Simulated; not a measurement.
# An interface of Ti on Ge, part 3 of 4

This session takes Ge and sets out to strain Ti to the base's plane, then build the interface, and read its line-up and energy.

DFT LDA, scalar-relativistic, plane waves, PAW. Earlier steps stand in the parts before.

### Step 7. The interface cell

18 atoms of Ti (101) lie on 18 atoms of Ge (100), repeated as a superlattice. The planes that meet are Ge and Ti at one interface, Ge and Ti at the other. The film is shifted by (0, 0) of the plane's vectors.

The stack as built. Its planes from the bottom up:

```
plane  atoms per cell  height over the lowest (Å)
    1             Ge3                        0.00
    2             Ge3                        1.41
    3             Ge3                        2.81
    4             Ge3                        4.22
    5             Ge3                        5.62
    6             Ge3                        7.03
    7             Ti3                        9.91
    8             Ti3                       10.33
    9             Ti3                       12.00
   10             Ti3                       12.42
   11             Ti3                       14.10
   12             Ti3                       14.52
```

### Step 8. The interface relaxed

The input, input.yaml:

```yaml
crystal:
  lattice:
    - [5.6214484582, 0.0, 0.0]
    - [-2.8107242291, 8.4321726873, 0.0]
    - [0.0, 0.0, 17.4009448678]
  atoms:
    - { symbol: Ge, position: [0.5, 0.5, 0.0287340718] }
    - { symbol: Ge, position: [0.1666666667, 0.8333333333, 0.0287340718] }
    - { symbol: Ge, position: [-0.1666666667, 0.1666666667, 0.0287340718] }
    - { symbol: Ge, position: [-0.1666666667, 0.6666666667, 0.1094976238] }
    - { symbol: Ge, position: [-0.5, 0.0, 0.1094976238] }
    - { symbol: Ge, position: [0.1666666667, 0.3333333333, 0.1094976238] }
    - { symbol: Ge, position: [0.0, 0.5, 0.1902611757] }
    - { symbol: Ge, position: [-0.3333333333, 0.8333333333, 0.1902611757] }
    - { symbol: Ge, position: [-0.6666666667, 0.1666666667, 0.1902611757] }
    - { symbol: Ge, position: [-0.6666666667, 0.6666666667, 0.2710247276] }
    - { symbol: Ge, position: [-1.0, 0.0, 0.2710247276] }
    - { symbol: Ge, position: [-0.3333333333, 0.3333333333, 0.2710247276] }
    - { symbol: Ge, position: [-0.5, 0.5, 0.3517882796] }
    - { symbol: Ge, position: [-0.8333333333, 0.8333333333, 0.3517882796] }
    - { symbol: Ge, position: [-1.1666666667, 0.1666666667, 0.3517882796] }
    - { symbol: Ge, position: [-1.1666666667, 0.6666666667, 0.4325518315] }
    - { symbol: Ge, position: [-1.5, 0.0, 0.4325518315] }
    - { symbol: Ge, position: [-0.8333333333, 0.3333333333, 0.4325518315] }
    - { symbol: Ti, position: [-0.8333333333, 0.3333333333, 0.5980600853] }
    - { symbol: Ti, position: [-0.8333333333, 0.0, 0.5980600853] }
    - { symbol: Ti, position: [-0.8333333333, 0.6666666667, 0.5980600853] }
    - { symbol: Ti, position: [-1.3787397365, 0.2444676346, 0.6221804638] }
    - { symbol: Ti, position: [-1.3787397365, -0.0888656988, 0.6221804638] }
    - { symbol: Ti, position: [-1.3787397365, 0.5778009679, 0.6221804638] }
    - { symbol: Ti, position: [-1.068509507, 0.4585226631, 0.7185827625] }
    - { symbol: Ti, position: [-1.068509507, 0.1251893297, 0.7185827625] }
    - { symbol: Ti, position: [-1.068509507, 0.7918559964, 0.7185827625] }
    - { symbol: Ti, position: [-1.6139159102, 0.3696569643, 0.7427031409] }
    - { symbol: Ti, position: [-1.6139159102, 0.036323631, 0.7427031409] }
    - { symbol: Ti, position: [-1.6139159102, 0.7029902976, 0.7427031409] }
    - { symbol: Ti, position: [-1.3036856807, 0.5837119928, 0.8391054396] }
    - { symbol: Ti, position: [-1.3036856807, 0.2503786595, 0.8391054396] }
    - { symbol: Ti, position: [-1.3036856807, 0.9170453261, 0.8391054396] }
    - { symbol: Ti, position: [-1.8490920838, 0.494846294, 0.863225818] }
    - { symbol: Ti, position: [-1.8490920838, 0.1615129607, 0.863225818] }
    - { symbol: Ti, position: [-1.8490920838, 0.8281796274, 0.863225818] }
basis:
  ecutwfc: 420
kpoints:
  mp_grid: { grid: [7, 4, 2] }
hamiltonian:
  xc: lda
scf:
  occupations: { method: gaussian, width: 0.1 }
output:
  forces: true
  stress: true
  eigenvalues: true
  populations: true
relax:
  adjacent_minimum: "off"
  f_tol: 0.02
  max_steps: 70
  cell: { fix: [a, b, gamma, alpha, beta], stress_tol: 0.15 }
```

Launch:

```
> dft run input.yaml --threads 8 --pin off --max-ram 20480MiB --backend cpu --events-out ev --progress --plain --runs-dir out
```

Output:

```text
Warning: RAYON_NUM_THREADS=8 ignored (pool sized by the plan → 8); use --threads N
[... 7 set-up lines as earlier in the session ...]
Crystal: 36 atoms, lattice volume = 824.823 Å³
Basis set: ecut = 420 eV, 16139 PW (Γ)
Bands: 281, of which v1, the nominal top of the filled ones, is band 234 counted from 1 (233 counted from 0)
Symmetry: 1 space group operations
Space group: P1 (ITA 1), of the structure as read, at distance tolerance 9.4e-5 Å
k-points: 30 of 56 (time reversal used)
Non-local potential: Ge, projectors of the file, l = 0: 2, l = 1: 2, l = 2: 3, l = 3: 1
[... 2 set-up lines as earlier in the session ...]
PAW frozen core: Ge, regenerated for the run's functional, and the local potential with it (the file was generated under x = pbe(κ = 0.804, μ = 0.2195149727645171), c = pbe(β = 0.06672455060314922))
[... 1 set-up line as earlier in the session ...]
PAW one-centre angular grid: Ge, 590 points (default); XC on 64 Gauss nodes
[... 4 set-up lines as earlier in the session ...]
SCF iter   1: F=—  HF=-119975.247360 eV  |F-HF|=—  |Δ(HF+E_count)|=         —  Δρ=1.00e-2  dr2=2.69e0  ethr=1.77e-3  ⟨swp⟩=7.6  Hψ=35445  notcnv=0
preconditioner: auto → LDOS  [metal: Δε(μ)=0.003 eV  Ē_g=4.480 eV  σ=0.100 eV  W_gap=0.02  n_scr=224 (ndim 8)  ℏωp=15.5 eV  f_vac=0.042  D(μ)=32.22/eV (n_scr^D=258)  β→1.0]
SCF iter   2: F=—  HF=-119975.153907 eV  |F-HF|=—  |Δ(HF+E_count)|=   9.35e-2  Δρ=5.39e-3  dr2=6.84e-1  ethr=5.75e-4  ⟨swp⟩=2.0  Hψ=10142  notcnv=0  defer=850
SCF iter   3: F=—  HF=-119975.105697 eV  |F-HF|=—  |Δ(HF+E_count)|=   4.82e-2  Δρ=1.32e-3  dr2=2.85e-2  ethr=1.46e-4  ⟨swp⟩=2.0  Hψ=9652  notcnv=0  defer=850
SCF iter   4: F=—  HF=-119975.101894 eV  |F-HF|=—  |Δ(HF+E_count)|=   3.80e-3  Δρ=2.44e-4  dr2=6.42e-4  ethr=6.08e-6  ⟨swp⟩=2.0  Hψ=12460  notcnv=0  defer=850
SCF iter   5: F=—  HF=-119975.101740 eV  |F-HF|=—  |Δ(HF+E_count)|=   1.55e-4  Δρ=7.79e-5  dr2=9.52e-5  ethr=1.37e-7  ⟨swp⟩=2.0  Hψ=12472  notcnv=0  defer=850
SCF iter   6: F=—  HF=-119975.101484 eV  |F-HF|=—  |Δ(HF+E_count)|=   2.55e-4  Δρ=2.34e-5  dr2=5.91e-6  ethr=2.03e-8  ⟨swp⟩=2.0  Hψ=13119  notcnv=0  defer=94
SCF iter   7: F=—  HF=-119975.101485 eV  |F-HF|=—  |Δ(HF+E_count)|=   4.99e-7  Δρ=7.31e-6  dr2=7.26e-7  ethr=1.26e-9  ⟨swp⟩=2.0  Hψ=9324  notcnv=0  defer=94
SCF iter   8: F=-119975.101485 eV  HF=-119975.101485 eV  |F-HF|=3.65e-8  |Δ(HF+E_count)|=   1.92e-9  Δρ=1.80e-6  dr2=5.04e-8  ethr=2.14e-11  ⟨swp⟩=10.2  Hψ=32115  notcnv=0
SCF 1 converged in 8 iterations: F = -119975.101485 eV  dr2 = 5.04e-8
relax step   1: F+E_penalty+E_count = -119975.10148488 eV  Δ(F+E_penalty+E_count) = +0.000e0 eV  max|allowed force component| = 1.431e0 eV/Å  Δτ_max = 0.0000 Å  P = -5.975 GPa  Ω = 824.823 Å³  fix = [a, b, alpha, beta, gamma]  reactions: a -5.059, b -6.318 GPa; alpha -0.128, beta -0.663, gamma +0.455 GPa/rad  (8 SCF iters, dr2 threshold 1.00e-7 eV, accepted)
[... from here on, the SCF cycles and remarks between the steps are left out ...]
relax step   2: F+E_penalty+E_count = -119978.44203931 eV  Δ(F+E_penalty+E_count) = -3.341e0 eV  max|allowed force component| = 1.376e0 eV/Å  Δτ_max = 0.1866 Å  P = -4.960 GPa  Ω = 784.719 Å³  energy of the carried Pulay correction = +6.534e-3 eV  fix = [a, b, alpha, beta, gamma]  reactions: a -4.749, b -5.931 GPa; alpha -0.196, beta -0.684, gamma +0.513 GPa/rad  (8 SCF iters, dr2 threshold 3.60e-6 eV, accepted)
relax step   3: F+E_penalty+E_count = -119980.73530023 eV  Δ(F+E_penalty+E_count) = -2.293e0 eV  max|allowed force component| = 8.409e-1 eV/Å  Δτ_max = 0.1932 Å  P = -3.720 GPa  Ω = 754.001 Å³  energy of the carried Pulay correction = +1.176e-2 eV  fix = [a, b, alpha, beta, gamma]  reactions: a -4.213, b -5.788 GPa; alpha -0.070, beta -0.708, gamma +0.652 GPa/rad  (7 SCF iters, dr2 threshold 3.60e-6 eV, accepted)
relax step   4: F+E_penalty+E_count = -119981.71260421 eV  Δ(F+E_penalty+E_count) = -9.773e-1 eV  max|allowed force component| = 5.748e-1 eV/Å  Δτ_max = 0.2000 Å  P = -3.486 GPa  Ω = 741.526 Å³  energy of the carried Pulay correction = +1.395e-2 eV  fix = [a, b, alpha, beta, gamma]  reactions: a -4.200, b -5.875 GPa; alpha +0.388, beta -0.622, gamma +0.698 GPa/rad  (7 SCF iters, dr2 threshold 3.60e-6 eV, accepted)
relax step   5: F+E_penalty+E_count = -119982.39265271 eV  Δ(F+E_penalty+E_count) = -6.800e-1 eV  max|allowed force component| = 3.330e-1 eV/Å  Δτ_max = 0.1950 Å  P = -3.164 GPa  Ω = 730.870 Å³  energy of the carried Pulay correction = +1.584e-2 eV  fix = [a, b, alpha, beta, gamma]  reactions: a -4.173, b -5.768 GPa; alpha +1.133, beta -0.582, gamma +0.734 GPa/rad  (7 SCF iters, dr2 threshold 3.60e-6 eV, accepted)
relax step   6: F+E_penalty+E_count = -119982.73226672 eV  Δ(F+E_penalty+E_count) = -3.396e-1 eV  max|allowed force component| = 3.896e-1 eV/Å  Δτ_max = 0.1953 Å  P = -3.922 GPa  Ω = 730.381 Å³  energy of the carried Pulay correction = +1.593e-2 eV  fix = [a, b, alpha, beta, gamma]  reactions: a -4.933, b -5.897 GPa; alpha +1.354, beta -0.465, gamma +0.749 GPa/rad  (7 SCF iters, dr2 threshold 3.60e-6 eV, accepted)
relax step   7: F+E_penalty+E_count = -119982.95158700 eV  Δ(F+E_penalty+E_count) = -2.193e-1 eV  max|allowed force component| = 2.665e-1 eV/Å  Δτ_max = 0.1962 Å  P = -3.425 GPa  Ω = 722.874 Å³  energy of the carried Pulay correction = +1.728e-2 eV  fix = [a, b, alpha, beta, gamma]  reactions: a -4.694, b -5.466 GPa; alpha +1.642, beta -0.366, gamma +0.578 GPa/rad  (7 SCF iters, dr2 threshold 3.60e-6 eV, accepted)
relax step   8: F+E_penalty+E_count = -119983.10736422 eV  Δ(F+E_penalty+E_count) = -1.558e-1 eV  max|allowed force component| = 2.550e-1 eV/Å  Δτ_max = 0.2000 Å  P = -3.325 GPa  Ω = 718.372 Å³  energy of the carried Pulay correction = +1.809e-2 eV  fix = [a, b, alpha, beta, gamma]  reactions: a -4.493, b -5.271 GPa; alpha +1.657, beta -0.174, gamma +0.504 GPa/rad  (6 SCF iters, dr2 threshold 3.60e-6 eV, accepted)
relax step   9: F+E_penalty+E_count = -119983.33295437 eV  Δ(F+E_penalty+E_count) = -2.256e-1 eV  max|allowed force component| = 3.590e-1 eV/Å  Δτ_max = 0.1951 Å  P = -3.073 GPa  Ω = 712.182 Å³  energy of the carried Pulay correction = +1.922e-2 eV  fix = [a, b, alpha, beta, gamma]  reactions: a -4.070, b -4.779 GPa; alpha +1.556, beta +0.159, gamma +0.349 GPa/rad  (7 SCF iters, dr2 threshold 3.60e-6 eV, accepted)
relax step  10: F+E_penalty+E_count = -119983.64847319 eV  Δ(F+E_penalty+E_count) = -3.155e-1 eV  max|allowed force component| = 7.834e-1 eV/Å  Δτ_max = 0.1964 Å  P = -2.552 GPa  Ω = 703.810 Å³  energy of the carried Pulay correction = +2.076e-2 eV  fix = [a, b, alpha, beta, gamma]  reactions: a -3.398, b -3.890 GPa; alpha +1.348, beta +0.442, gamma -0.173 GPa/rad  (7 SCF iters, dr2 threshold 3.60e-6 eV, accepted)
relax step  11: F+E_penalty+E_count = -119983.90757171 eV  Δ(F+E_penalty+E_count) = -2.591e-1 eV  max|allowed force component| = 8.537e-1 eV/Å  Δτ_max = 0.1974 Å  P = -1.758 GPa  Ω = 694.520 Å³  energy of the carried Pulay correction = +2.250e-2 eV  fix = [a, b, alpha, beta, gamma]  reactions: a -2.628, b -2.740 GPa; alpha +1.128, beta +0.523, gamma -0.885 GPa/rad  (7 SCF iters, dr2 threshold 3.60e-6 eV, accepted)
relax step  12: F+E_penalty+E_count = -119984.26753444 eV  Δ(F+E_penalty+E_count) = -3.600e-1 eV  max|allowed force component| = 4.756e-1 eV/Å  Δτ_max = 0.2000 Å  P = -1.658 GPa  Ω = 689.761 Å³  energy of the carried Pulay correction = +2.339e-2 eV  fix = [a, b, alpha, beta, gamma]  reactions: a -2.569, b -2.376 GPa; alpha +1.045, beta +0.724, gamma -1.007 GPa/rad  (7 SCF iters, dr2 threshold 3.60e-6 eV, accepted)
relax step  13: F+E_penalty+E_count = -119984.58605345 eV  Δ(F+E_penalty+E_count) = -3.185e-1 eV  max|allowed force component| = 3.090e-1 eV/Å  Δτ_max = 0.1948 Å  P = -1.642 GPa  Ω = 685.615 Å³  energy of the carried Pulay correction = +2.418e-2 eV  fix = [a, b, alpha, beta, gamma]  reactions: a -2.507, b -2.163 GPa; alpha +1.172, beta +1.099, gamma -0.974 GPa/rad  (8 SCF iters, dr2 threshold 3.60e-6 eV, accepted)
relax step  14: F+E_penalty+E_count = -119984.98341462 eV  Δ(F+E_penalty+E_count) = -3.974e-1 eV  max|allowed force component| = 5.051e-1 eV/Å  Δτ_max = 0.2000 Å  P = -1.410 GPa  Ω = 678.311 Å³  energy of the carried Pulay correction = +2.557e-2 eV  fix = [a, b, alpha, beta, gamma]  reactions: a -2.241, b -1.516 GPa; alpha +1.284, beta +1.346, gamma -1.277 GPa/rad  (8 SCF iters, dr2 threshold 3.60e-6 eV, accepted)
relax step  15: F+E_penalty+E_count = -119985.43346367 eV  Δ(F+E_penalty+E_count) = -4.500e-1 eV  max|allowed force component| = 8.271e-1 eV/Å  Δτ_max = 0.2000 Å  P = -1.172 GPa  Ω = 671.593 Å³  energy of the carried Pulay correction = +2.686e-2 eV  fix = [a, b, alpha, beta, gamma]  reactions: a -2.123, b -0.894 GPa; alpha +1.419, beta +1.436, gamma -1.638 GPa/rad  (7 SCF iters, dr2 threshold 3.60e-6 eV, accepted)
Crystal: 36 atoms, lattice volume = 666.859 Å³
Basis set: ecut = 420 eV, 13055 PW (Γ)
iter 1 solved again at ethr=5.49e-4 eV; its pass at ethr=3.10e-3 eV (dr2=2.57e0 eV) is discarded
SCF iter   1: F=—  HF=-119986.056154 eV  |F-HF|=—  |Δ(HF+E_count)|=         —  Δρ=8.64e-3  dr2=2.83e0  ethr=5.49e-4  ⟨swp⟩=1.0  Hψ=40560  notcnv=0
eigensolver tolerance schedule calibrated: the retry pair's looser diagonalisation under-reported the residual by θ = 0.09 (0.12/decade); ethr = c·dr2/N_el runs at the constant in force after the calibration composes with the one it found (an armed cap, an earlier calibration), c = 6.5e-2
preconditioner: auto → LDOS  [metal: Δε(μ)=0.002 eV  Ē_g=16.674 eV  σ=0.100 eV  W_gap=0.01  n_scr=198 (ndim 8)  ℏωp=25.9 eV  f_vac=0.017  D(μ)=31.70/eV (n_scr^D=288)  β→1.0]
SCF iter   2: F=—  HF=-119985.955702 eV  |F-HF|=—  |Δ(HF+E_count)|=   1.00e-1  Δρ=4.01e-3  dr2=2.36e-1  ethr=3.94e-4  ⟨swp⟩=2.0  Hψ=11334  notcnv=0
SCF iter   3: F=—  HF=-119985.922715 eV  |F-HF|=—  |Δ(HF+E_count)|=   3.30e-2  Δρ=1.38e-3  dr2=3.73e-2  ethr=3.29e-5  ⟨swp⟩=2.0  Hψ=16679  notcnv=0
SCF iter   4: F=—  HF=-119985.917073 eV  |F-HF|=—  |Δ(HF+E_count)|=   5.64e-3  Δρ=3.56e-4  dr2=2.65e-3  ethr=5.19e-6  ⟨swp⟩=2.1  Hψ=14127  notcnv=0
SCF iter   5: F=—  HF=-119985.916710 eV  |F-HF|=—  |Δ(HF+E_count)|=   3.63e-4  Δρ=1.05e-4  dr2=1.43e-4  ethr=3.70e-7  ⟨swp⟩=2.0  Hψ=13304  notcnv=0
SCF iter   6: F=—  HF=-119985.916703 eV  |F-HF|=—  |Δ(HF+E_count)|=   7.30e-6  Δρ=3.07e-5  dr2=1.13e-5  ethr=2.00e-8  ⟨swp⟩=2.0  Hψ=13833  notcnv=0
Step cancelled. What follows is not a result of the run: it is the report of the last solve that finished, which converged after 7 SCF iterations.
Free energy (F): -119985.433464 eV
Harris-Foulkes:  -119985.433466 eV  (|F-HF|=1.97e-6)
Internal energy: -119985.270832 eV  (E = F + TS)
E sigma→0 (E₀):  -119985.352148 eV
Entropy (-TS):   -0.162632 eV (-4.518 meV/atom)
Fermi energy:    11.185021 eV
--- Per-component energies (eV) ---
  E_band       = -5234.315990
  E_kinetic    = 6955.441799
  E_local      = -59604.906671  (includes V_loc(G=0)·N_el)
  E_nonlocal   = 7808.679674
  E_hartree    = 25886.911094
  E_xc         = -3107.021833
  E_vxc        = -3378.919499  (∫ρ·V_xc dr)
  E_paw        = -52922.648367  (= ΣΔE_a)
  E_vpaw       = -8788.458006  (= ΣTr[D̂ρ^β])
  E_aug_tail   = 0.002986  (compensation charges beyond the density's cutoff)
  E_ewald      = -45041.946493
  E_core_change = 40.216978  (= ΣΔE_core)
  E_smearing   = -0.162632  (= −TS)
  E_closure    = 0.000000  (closes the sum)
  Σ components = -119985.433464   (vs F -119985.433464, Δ=0.00e0)
--- Forces (eV/Å), atoms counted from 1 ---
  atom   1  Ge    -0.34587330    -0.82712525    -0.27742752
  atom   2  Ge     0.09788895     0.10322535     0.15419822
  atom   3  Ge    -0.05609457     0.15086367     0.11487686
  atom   4  Ge    -0.07437840     0.27284290    -0.28170359
  atom   5  Ge     0.07840958    -0.10260727    -0.12956336
  atom   6  Ge     0.02567797    -0.12724735    -0.17924547
  atom   7  Ge     0.05421303    -0.18573116    -0.08731008
  atom   8  Ge    -0.01225834    -0.02913971    -0.09193712
  atom   9  Ge    -0.03170576     0.04636273     0.06111606
  atom  10  Ge     0.00931644     0.16922600     0.00764554
  atom  11  Ge     0.00246969     0.01919086     0.13735922
  atom  12  Ge     0.03559448    -0.06176053    -0.02938577
  atom  13  Ge    -0.05556702    -0.09057014     0.08070700
  atom  14  Ge    -0.02257783     0.10215803    -0.43453835
  atom  15  Ge    -0.04757525    -0.06383578    -0.09548606
  atom  16  Ge     0.17223385     0.34898274    -0.12148630
  atom  17  Ge     0.16392744    -0.04647390    -0.04193559
  atom  18  Ge    -0.13346312     0.41865694     0.13869396
  atom  19  Ti     0.02530599    -0.35987518    -0.43821377
  atom  20  Ti    -0.22201148    -0.08230282    -0.34688727
  atom  21  Ti     0.28602554    -0.14161625     0.27531843
  atom  22  Ti    -0.17173492    -0.02746121     0.16762361
  atom  23  Ti     0.05977688     0.06211561     0.21724511
  atom  24  Ti    -0.43176670    -0.59458618    -0.00517567
  atom  25  Ti     0.30064562    -0.09448078     0.35196966
  atom  26  Ti    -0.14315335     0.12888318    -0.07444392
  atom  27  Ti    -0.24799931     0.07654988    -0.04821125
  atom  28  Ti     0.11835020     0.21676918     0.59323054
  atom  29  Ti     0.20853814     0.06715300    -0.04133645
  atom  30  Ti     0.13633839    -0.00289001     0.10112303
  atom  31  Ti     0.09668903     0.33841888     0.08700698
  atom  32  Ti     0.13726348     0.02417037    -0.11157252
  atom  33  Ti     0.19076358     0.00841022     0.13005406
  atom  34  Ti    -0.24997212     0.08834198     0.12614478
  atom  35  Ti     0.11463028     0.14176717     0.17845052
  atom  36  Ti    -0.06791546     0.05357376    -0.08785272
  max |Σ_I F_I| component: 9.49e-4 eV/Å
--- Stress (GPa, compression-positive) ---
       -2.734247       1.742109      -0.987501
        1.742109      -0.344684      -1.345739
       -0.987501      -1.345738      -0.530652
  P = ⅓ Tr σ = -1.2032 GPa (-12.032 kbar)
--- Band table (eV; the first three rows and the last of 30) ---
  k-point 0: bands = ["-45.3051", "-45.1302", "-45.0699", "-44.9088", "-44.7464", "-44.7317", "-44.6581", "-44.6337", "-44.5850", "-44.5587", "-44.5220", "-44.4960", "-44.4307", "-44.4140", "-44.3935", "-44.3816", "-44.3404", "-44.2243", "-21.9466", "-21.8878", "-21.8741", "-21.8313", "-21.7898", "-21.7715", "-21.7595", "-21.7166", "-21.6886", "-21.6685", "-21.6337", "-21.6243", "-21.5894", "-21.5763", "-21.5665", "-21.5327", "-21.5240", "-21.4883", "-21.4743", "-21.4238", "-21.4173", "-21.3678", "-21.3574", "-21.3390", "-21.3067", "-21.3061", "-21.2545", "-21.2285", "-21.2078", "-21.1908", "-21.1554", "-21.1251", "-21.1010", "-21.0882", "-21.0722", "-21.0428", "-21.0247", "-21.0133", "-20.9946", "-20.9841", "-20.9456", "-20.9068", "-20.8841", "-20.8287", "-20.8163", "-20.8083", "-20.7772", "-20.7726", "-20.7428", "-20.7219", "-20.6864", "-20.6717", "-20.6309", "-20.5791", "-13.8147", "-13.8080", "-13.7900", "-13.7718", "-13.7576", "-13.7469", "-13.7278", "-13.7231", "-13.7171", "-13.7147", "-13.6989", "-13.6940", "-13.6916", "-13.6818", "-13.6733", "-13.6672", "-13.6629", "-13.6588", "-13.6538", "-13.6467", "-13.6444", "-13.6356", "-13.6319", "-13.6187", "-13.6147", "-13.6092", "-13.6026", "-13.5994", "-13.5978", "-13.5893", "-13.5781", "-13.5705", "-13.5662", "-13.5607", "-13.5574", "-13.5556", "-13.5519", "-13.5372", "-13.5301", "-13.5270", "-13.5221", "-13.5172", "-13.5121", "-13.4992", "-13.4957", "-13.4926", "-13.4825", "-13.4679", "-13.4650", "-13.4582", "-13.4479", "-13.4404", "-13.4352", "-13.4308", "-13.4206", "-13.4107", "-13.4014", "-13.3915", "-13.3818", "-13.3695", "-13.3630", "-13.3570", "-13.3459", "-13.3302", "-13.3239", "-13.3143", "-13.3011", "-13.2833", "-13.2824", "-13.2581", "-13.2368", "-13.2304", "-13.2253", "-13.2188", "-13.2083", "-13.2066", "-13.1972", "-13.1821", "-13.1733", "-13.1696", "-13.1652", "-13.1463", "-13.1453", "-13.1390", "-13.1365", "-13.1203", "-13.1189", "-13.1058", "-13.0967", "-13.0809", "-1.3351", "-0.4582", "0.3944", "0.4633", "0.9647", "1.1291", "1.1939", "2.0224", "2.1877", "2.7897", "2.9843", "3.1387", "3.6198", "3.8866", "4.4111", "4.5822", "4.8118", "6.3468", "6.6730", "6.7336", "6.9235", "7.0438", "7.1942", "7.3845", "7.5190", "7.7785", "7.8299", "8.0480", "8.0825", "8.1378", "8.2590", "8.4583", "8.5057", "8.5711", "8.6709", "8.7713", "8.8286", "8.8751", "8.9488", "9.0216", "9.1532", "9.1871", "9.2720", "9.3548", "9.3809", "9.4842", "9.5763", "9.6437", "9.7047", "9.8463", "9.8716", "9.9196", "9.9911", "10.0400", "10.1200", "10.1595", "10.1933", "10.3339", "10.4204", "10.5164", "10.5616", "10.5965", "10.6084", "10.6158", "10.7025", "10.7831", "10.8577", "10.9178", "10.9663", "10.9895", "11.0487", "11.1399", "11.2089", "11.2734", "11.3615", "11.3726", "11.4779", "11.5373", "11.5930", "11.6042", "11.6386", "11.7737", "11.7778", "11.8779", "11.9146", "12.0083", "12.0925", "12.1055", "12.1566", "12.1944", "12.2060", "12.3078", "12.3393", "12.3807", "12.4830", "12.5090", "12.5513", "12.6082", "12.6930", "12.7966", "12.8133", "12.8306", "12.8621", "12.9546", "12.9923", "13.0338", "13.1270", "13.1624", "13.2133", "13.2460", "13.3519", "13.4045", "13.4573", "13.5224", "13.5897", "13.6911", "13.7414", "13.7917", "13.8289"]
[... 3 lines left out ...]
End of that report.
Error: SIGTERM received: cancelled by the caller after 6 completed SCF iterations
```

Wall time 53 min (8 threads of Intel Xeon Platinum 8375C at 2.90GHz (Ice Lake), shared host).

Time ran out before the run ended; nothing from it is used below.

### Step 9. Building the stack

18 atoms of Ti (101) lie on 18 atoms of Ge (100), repeated as a superlattice. The planes that meet are Ge and Ti at one interface, Ge and Ti at the other. The film is shifted by (0.5, 0.5) of the plane's vectors.

The stack as built. Layers, bottom to top:

```
plane  atoms per cell  height over the lowest (Å)
    1             Ge3                        0.00
    2             Ge3                        1.41
    3             Ge3                        2.81
    4             Ge3                        4.22
    5             Ge3                        5.62
    6             Ge3                        7.03
    7             Ti3                        9.49
    8             Ti3                        9.91
    9             Ti3                       11.58
   10             Ti3                       12.00
   11             Ti3                       13.68
   12             Ti3                       14.10
```

[end of part 3 of 4]
